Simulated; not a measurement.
Set up this calculation, as the native input.

```
Task                                : band structure
Functional                          : PBEsol
Potentials or basis                 : built-in PAW
Cutoff                              : 420 eV (not typed: the program's choice for these potentials)
k mesh                              : 10 × 10 × 10
Occupations                         : fermi-dirac, width 0.05 eV
Spin                                : no spin polarisation
Path                                : [["G", "L", "B1"], ["B", "Z", "G", "X"], ["Q", "F", "P1", "Z"], ["L", "P"]]
Points for each segment of the path : 14
```

Crystal: HfTaCN.

```
Ta Hf N C
1.0
     1.59696    0.92200    5.23866
    -1.59696    0.92200    5.23866
     0.00000   -1.84401    5.23866
Ta Hf N C
1 1 1 1
Direct
  0.25366 0.25366 0.25366
  0.74708 0.74708 0.74708
  0.50174 0.50174 0.50174
  0.99753 0.99753 0.99753
```

The cell comes from a database or a generator and needn't be the stable form of this composition.

The input as run:

input.yaml

```yaml
crystal:
  lattice:
    - [1.5969572348, 0.9220036894, 5.2386643376]
    - [-1.5969572348, 0.9220036894, 5.2386643376]
    - [0.0, -1.8440073788, 5.2386643376]
  atoms:
    - { symbol: Ta, position: [0.253661, 0.253661, 0.253661] }
    - { symbol: Hf, position: [0.747077, 0.747077, 0.747077] }
    - { symbol: "N", position: [0.501736, 0.501736, 0.501736] }
    - { symbol: C, position: [0.997526, 0.997526, 0.997526] }
hamiltonian:
  xc: pbesol
  pseudopotentials: { kind: paw }
kpoints:
  mp_grid: { grid: [10, 10, 10] }
  band_path:
    path:
      - [[0.0, 0.0, 0.0], [0.5, 0.0, 0.0], [0.5, 0.1873172781, -0.1873172781]]
      - [[0.8126827219, 0.5, 0.1873172781], [0.5, 0.5, 0.5], [0.0, 0.0, 0.0], [0.343658639, 0.0, -0.343658639]]
      - [[0.656341361, 0.343658639, 0.0], [0.5, 0.5, 0.0], [0.656341361, 0.656341361, 0.1873172781], [0.5, 0.5, 0.5]]
      - [[0.5, 0.0, 0.0], [0.8126827219, 0.343658639, 0.343658639]]
    npoints: 14
scf:
  occupations: { method: fermi_dirac, width: 0.05 }
  n_extra_bands: 10
output:
  forces: true
  stress: true
  eigenvalues: true
  fatbands: true
```

Potentials or basis: built-in PAW.

Run with:

```sh
$ dft run input.yaml --threads 2 --pin off --max-ram 5632MiB --backend cpu --events-out ev --progress --plain --runs-dir out
```

It gave:

The pressure is -8.1 GPa and the largest force is 0.156 eV/Å. The band gap on the k mesh is none (metal or under the smearing width).

Caveat: the pressure holds a Pulay correction of +0.4 GPa for the finite cutoff; spin-orbit coupling is left out, which moves the levels of the heavy elements; the PAW data sets come from PBE, with cores solved anew for the run's functional, which leaves a small shift of forces and pressure.

Run time: 19 s on 2 threads of Arm Neoverse V1 (shared host), peak memory 0.43 GiB.
